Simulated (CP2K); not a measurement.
**RuW under changes of volume**

One of the cells (14.791 Å³/atom); the others are scaled copies at fixed shape and fractional positions:

```
W Ru
1.0
     2.76681    0.00000    0.00000
    -1.38340    2.39613    0.00000
     0.00000    0.00000    4.46224
W Ru
1 1
Direct
  0.66667 0.33333 0.00000
  0.00000 0.00000 0.50000
```

The cell comes from a database or a generator and needn't be the stable form of this composition.

```yaml
Program: CP2K 2026.2
Functional: PBEsol
Potentials_or_basis: POTENTIAL_UZH W GTH-PBE-q14, Ru GTH-PBE-q16; TZVP-MOLOPT-PBE-GTH basis
Density_cutoff: 6123 eV
k_mesh: 11 × 11 × 6
Occupations: fermi-dirac, width 0.05 eV
Spin: no spin polarisation
```

```csv
volume (Å³/atom),energy over the lowest point (meV/atom),pressure (GPa)
13.904,34.40,17.3
14.200,10.12,9.2
14.496,0.00,1.9
14.791,2.55,-4.6
15.087,?,?
15.383,40.58,-15.6
15.679,73.76,-20.2
```

Problem. What does the run at 15.087 Å³/atom give?

Solution. Energy over the lowest point 16.47 meV/atom; pressure -10.4 GPa.

Worked out: A Birch-Murnaghan fit of order 3 (a polynomial in V^(-2/3)) to the other rows has its minimum at 14.58 Å³/atom with B0 = V·E''(V) = 328 GPa and B' = 4.5 at fixed shape and positions, which overstates the stiffness. It gives 16.48 meV/atom at 15.087 Å³/atom, against the run's 16.47, and -dE/dV = -10.4 GPa, against -10.4.

Energies are extrapolated to zero smearing.

Caveats: the potentials were made for another functional, which shifts forces and pressure; the basis of atomic orbitals isn't converged, which shifts pressures, moduli and gaps.

Run times: 7 timed runs behind this (PBEsol single point; inputs of 2 atoms) needed 1.8 to 2.9 min of wall time each (median 2.3 min), on one thread of Arm Neoverse V1. Launch command: `OMP_NUM_THREADS=1 cp2k.psmp -i ruw_eos.inp -o ruw_eos.out`. The hosts were shared with other jobs, which can slow a run.
